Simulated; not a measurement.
**AlGaAs₂: a line through an energy map**

How does the energy of AlGaAs2 (R3m, No. 160; 8 atoms in the cell) vary with amplitude of mode 5 (61 cm⁻¹), at amplitude of mode 4 (61 cm⁻¹) = −0.256 Å?

Program: an electronic-structure code. Level of theory: DFT PBEsol, scalar-relativistic, plane waves, PAW. These are calculated values, not measurements.

2 further runs of the same task are left out: 2 set aside as unsound or not needed. Runs told in other sessions of the task aren't counted.

## 1. The system as given

It takes space group R3m (No. 160, trigonal). The conventional cell has a = 4.009 Å, b = 4.009 Å, c = 19.631 Å, α = 90.00°, β = 90.00°, γ = 120.00°. Al (site symmetry 3m) is surrounded by 4 As at 2.45 to 2.46 Å. Ga (site symmetry 3m) is surrounded by 4 As at 2.45 to 2.46 Å. As (site symmetry 3m) has 3 Ga at 2.46 Å and 1 Al at 2.46 Å in its first shell of neighbours. As (site symmetry 3m) is surrounded by 3 Al at 2.45 Å and 1 Ga at 2.45 Å.

As a file:

```
CELL_PARAMETERS angstrom
2.00436 1.15722 6.54365
-2.00436 1.15722 6.54365
0.00000 -2.31444 6.54365
ATOMIC_POSITIONS crystal
Al 0.99976 0.99976 0.99976
Ga 0.50013 0.50013 0.50013
As 0.12500 0.12500 0.12500
As 0.62511 0.62511 0.62511
```

It goes back to an entry of the Materials Project, which need not be the stable form.

It is the result of an earlier relaxation at this level (volume 22.77 Å³/atom; gap on the mesh: 0.82 eV).

## 2. The scan

The energy is mapped over two normal modes frozen in (zone-centre modes of the cell shown, which folds in the wave vector (0, 1/2, 1/2) of the primitive cell).

- amplitude of mode 4 (61 cm⁻¹), largest displacement: 9 values from −0.511 to 0.511 Å
- amplitude of mode 5 (61 cm⁻¹), largest displacement: 9 values from −0.511 to 0.511 Å

Nothing else is relaxed (the cell and all other modes fixed). Energies count from the relaxed high-symmetry cell. Points are written as (first, second).

The modes come from a phonon run on the reference cell, made beforehand.

The patterns, per unit of each coordinate (Å):

```
atom      x1      y1     z1      x2      y2      z2
 Al1   0.281  -0.486  0.000  -0.349  -0.202  -0.548
 Al2  -0.281   0.486  0.000   0.349   0.202   0.548
 Ga3  -0.500   0.866  0.000   0.111   0.064   0.992
 Ga4   0.500  -0.866  0.000  -0.111  -0.064  -0.992
 As5   0.463  -0.803  0.000  -0.343  -0.198  -0.562
 As6  -0.463   0.803  0.000   0.343   0.198   0.562
 As7  -0.293   0.508  0.000   0.116   0.067   0.935
 As8   0.293  -0.508  0.000  -0.116  -0.067  -0.935
```

## 3. Grid point (−0.256 Å, −0.511 Å)

input.yaml

```yaml
crystal:
  lattice:
    - [2.0043598368, -3.471653074, 0.0]
    - [2.0043598368, 1.1572176913, 6.5436546948]
    - [-6.0130795104, -3.471653074, 0.0]
  atoms:
    - { symbol: Al, position: [0.4642118047, 1.0420712006, 0.4843374923] }
    - { symbol: Al, position: [0.0357881953, 0.956515321, 1.0151913483] }
    - { symbol: Ga, position: [0.5637360606, 0.4229418989, -0.0162610233] }
    - { symbol: Ga, position: [0.9362639394, 0.5778377171, 0.5165208953] }
    - { symbol: As, position: [0.4409342878, 0.4188889805, 0.6105197993] }
    - { symbol: As, position: [0.0590657122, 0.3310952729, 0.1394749519] }
    - { symbol: As, position: [0.5374108517, 0.8022927767, 0.1106550293] }
    - { symbol: As, position: [-0.0374108517, 0.9483628323, 0.6395635071] }
basis:
  ecutwfc: 420
kpoints:
  mp_grid: { grid: [8, 4, 4] }
hamiltonian:
  xc: pbesol
  pseudopotentials: { kind: paw, paw: { folder: soft_1 } }
scf:
  occupations: { method: gaussian, width: 0.05 }
output:
  forces: true
  stress: true
  eigenvalues: true
```

On the command line:

```sh
$ dft run input.yaml --threads 2 --pin off --max-ram 4096MiB --backend cpu --events-out ev --progress --plain --runs-dir out
```

The program printed, cut to the lines that bear on the results:

```text
Warning: <dir> the record states the generating functional pbe (its physics header spells it `PBE`), which answers neither for hamiltonian.xc's functional nor for the pbesol family's — results may be inconsistent (PPs are generated against a specific XC)
[...]
Warning: RAYON_NUM_THREADS=2 ignored (pool sized by the plan → 2); use --threads N
[...]
Pseudopotentials: kind: paw
Pseudopotential: Al, paw, valence charge 3, recommended cutoff 420 eV (normal), <dir>
Pseudopotential: Ga, paw, valence charge 13, recommended cutoff 420 eV (normal), <dir>
Pseudopotential: As, paw, valence charge 15, recommended cutoff 420 eV (normal), <dir>
Functional definition: PBEsol
[...]
Crystal: 8 atoms, lattice volume = 182.135 Å³
Basis set: ecut = 420 eV, 3559 PW (Γ), exchange–correlation on 54×96×96 points (8 copies of the dense FFT grid, shifted against one another)
Bands: 56, of which v1, the nominal top of the filled ones, is band 46 counted from 1 (45 counted from 0)
Symmetry: 1 space group operations
Space group: P1 (ITA 1), of the structure as read, at distance tolerance 5.7e-5 Å
k-points: 68 of 128 (time reversal used)
[...]
SCF iter   1: F=—  HF=-27790.203025 eV  |F-HF|=—  |Δ(HF+E_count)|=         —  Δρ=3.97e-2  dr2=2.02e0  ethr=3.10e-3  ⟨swp⟩=6.8  Hψ=14809  notcnv=0  defer=10
[...]
SCF iter   9: F=-27789.657039 eV  HF=-27789.657039 eV  |F-HF|=3.65e-8  |Δ(HF+E_count)|=   1.83e-7  Δρ=3.64e-6  dr2=2.75e-8  ethr=1.09e-10  ⟨swp⟩=10.6  Hψ=16882  notcnv=0
[...]
SCF converged after 9 iterations
Free energy (F): -27789.657039 eV
[...]
E sigma→0 (E₀):  -27789.656918 eV
Entropy (-TS):   -0.000242 eV (-0.030 meV/atom)
Fermi energy:    7.300561 eV
[...]
--- Forces (eV/Å), atoms counted from 1 ---
  atom   1  Al     0.30922246     0.11802987    -0.42107031
  atom   2  Al     0.35104263     0.32038890    -0.10618430
  atom   3  Ga     0.29996617     0.56422756     0.25192503
  atom   4  Ga     0.34275748    -0.04670932    -0.78098087
  atom   5  As    -0.39344406    -0.65849695    -0.24567731
  atom   6  As    -0.27195172     0.10627738     0.62878282
  atom   7  As    -0.33505251     0.05439574     0.99320556
  atom   8  As    -0.30254059    -0.45811353    -0.31998771
[...]
--- Stress (GPa, compression-positive) ---
       -2.959075      -1.242834       0.620705
       -1.242834      -1.234154      -0.802118
        0.620701      -0.802114      -1.594250
  P = ⅓ Tr σ = -1.9292 GPa (-19.292 kbar)
--- Band table (eV; the first three rows and the last of 68) ---
[...]
```

It took 32 s on 2 threads of Arm Neoverse V2, shared host; peak memory 0.74 GiB.

That is 0.95 eV from the zero.

## 4. The run at (−0.256 Å, −0.383 Å)

input.yaml

```yaml
crystal:
  lattice:
    - [2.0043598368, -3.471653074, 0.0]
    - [2.0043598368, 1.1572176913, 6.5436546948]
    - [-6.0130795104, -3.471653074, 0.0]
  atoms:
    - { symbol: Al, position: [0.4642118047, 1.03137253, 0.4881957338] }
    - { symbol: Al, position: [0.0357881953, 0.9672139916, 1.0113331068] }
    - { symbol: Ga, position: [0.5637360606, 0.4423114542, -0.0121616797] }
    - { symbol: Ga, position: [0.9362639394, 0.5584681618, 0.5124215517] }
    - { symbol: As, position: [0.4409342878, 0.4079104718, 0.61414061] }
    - { symbol: As, position: [0.0590657122, 0.3420737816, 0.1358541412] }
    - { symbol: As, position: [0.5374108517, 0.82055868, 0.1142700034] }
    - { symbol: As, position: [-0.0374108517, 0.930096929, 0.635948533] }
basis:
  ecutwfc: 420
kpoints:
  mp_grid: { grid: [8, 4, 4] }
hamiltonian:
  xc: pbesol
  pseudopotentials: { kind: paw, paw: { folder: soft_1 } }
scf:
  occupations: { method: gaussian, width: 0.05 }
output:
  forces: true
  stress: true
  eigenvalues: true
  write_density: true
  write_potential: true
  elf: true
  volumetric_format: npy
```

On the command line:

```sh
$ dft run input.yaml --threads 2 --pin off --max-ram 4096MiB --backend cpu --events-out ev --progress --plain --runs-dir out
```

The program printed, cut to the lines that bear on the results:

```text
Warning: <dir> the record states the generating functional pbe (its physics header spells it `PBE`), which answers neither for hamiltonian.xc's functional nor for the pbesol family's — results may be inconsistent (PPs are generated against a specific XC)
[...]
Warning: RAYON_NUM_THREADS=2 ignored (pool sized by the plan → 2); use --threads N
[...]
[... 5 set-up lines as earlier in the session ...]
[...]
Crystal: 8 atoms, lattice volume = 182.135 Å³
Basis set: ecut = 420 eV, 3559 PW (Γ), exchange–correlation on 54×96×96 points (8 copies of the dense FFT grid, shifted against one another)
Bands: 56, of which v1, the nominal top of the filled ones, is band 46 counted from 1 (45 counted from 0)
[... 1 set-up line as earlier in the session ...]
[...]
SCF iter   9: F=-27790.015243 eV  HF=-27790.015243 eV  |F-HF|=7.24e-8  |Δ(HF+E_count)|=   1.87e-7  Δρ=3.73e-6  dr2=3.30e-8  ethr=1.09e-10  ⟨swp⟩=14.4  Hψ=31864  notcnv=0
[...]
SCF converged after 9 iterations
Free energy (F): -27790.015243 eV
[...]
E sigma→0 (E₀):  -27790.015243 eV
Entropy (-TS):   -0.000000 eV (-0.000 meV/atom)
Fermi energy:    7.286592 eV
[...]
--- Forces (eV/Å), atoms counted from 1 ---
  atom   1  Al     0.24153851     0.07952221    -0.28451132
  atom   2  Al     0.27428698     0.26921920    -0.05354173
  atom   3  Ga     0.23211446     0.51256100     0.21411922
  atom   4  Ga     0.34830656    -0.07047478    -0.56160424
  atom   5  As    -0.30593425    -0.59772196    -0.18710049
  atom   6  As    -0.29534953     0.12485566     0.44258508
  atom   7  As    -0.28391943     0.06438119     0.68046990
  atom   8  As    -0.21104260    -0.38234240    -0.25040048
[...]
--- Stress (GPa, compression-positive) ---
       -2.262915      -0.941473       0.715790
       -0.941473      -0.989843      -0.475705
        0.715785      -0.475701      -1.015988
  P = ⅓ Tr σ = -1.4229 GPa (-14.229 kbar)
--- Band table (eV; the first three rows and the last of 68) ---
[...]
```

It took 46 s on 2 threads of Arm Neoverse V2, shared host; peak memory 0.74 GiB.

Density in a lattice plane of the grid's cell (edges 6.94 and 6.94 Å, at 0.036 of the third edge), which holds Al and As.

Ten even steps from ' ' (0.02 e/Å³) to '@' (32.33 e/Å³):
```
                                                
                                                
                                                
                                                
                                                
                                            ....
..                                        ..++==
                                          ::==::
                          ....                  
                          ::::                  
                                                
                                                
                                                
                                                
                                                
                ..::..                          
              --@@%%..                          
              ==##--                            
                                                
                                                
```
Columns run along the first of these edges and rows up along the second, over one cell in 24 and 20 even steps from the bottom left corner. Atoms in the plane (fractional): Al at (0.97, 0.01), As at (0.34, 0.14).

ELF in the same plane.

Values, 12 rows by 12 columns:
```
0.53 0.40 0.24 0.32 0.38 0.23 0.06 0.02 0.04 0.19 0.27 0.31
0.85 0.53 0.11 0.05 0.05 0.04 0.03 0.03 0.03 0.15 0.58 0.88
0.68 0.61 0.21 0.03 0.03 0.10 0.18 0.16 0.12 0.29 0.67 0.72
0.39 0.62 0.22 0.04 0.12 0.32 0.37 0.26 0.27 0.57 0.59 0.19
0.63 0.63 0.14 0.07 0.22 0.39 0.25 0.16 0.29 0.70 0.54 0.26
0.69 0.37 0.07 0.07 0.20 0.26 0.12 0.07 0.30 0.68 0.61 0.65
0.28 0.09 0.03 0.05 0.18 0.27 0.23 0.25 0.32 0.39 0.40 0.41
0.05 0.04 0.06 0.22 0.53 0.68 0.57 0.37 0.13 0.06 0.06 0.06
0.12 0.17 0.47 0.67 0.65 0.69 0.70 0.34 0.03 0.02 0.04 0.09
0.26 0.56 0.84 0.64 0.11 0.32 0.60 0.22 0.02 0.05 0.16 0.32
0.04 0.79 0.87 0.52 0.14 0.55 0.54 0.10 0.03 0.13 0.39 0.21
0.09 0.64 0.74 0.59 0.60 0.62 0.29 0.04 0.04 0.22 0.34 0.05
```
Columns run along the first of these edges and rows up along the second, over one cell in 12 and 12 even steps from the bottom left corner. Atoms in the plane (fractional): Al at (0.97, 0.01), As at (0.34, 0.14).

Both are smooth fields of the valence electrons: close to the nuclei they are not physical.

Outside the cores ELF peaks at 0.93 on the Al–As line, 0.9 Å from Al; 0.79 on the As–Ga line, 1.1 Å from As.

Energy on the map's scale: 0.59 eV.

[end of part 1 of 2]
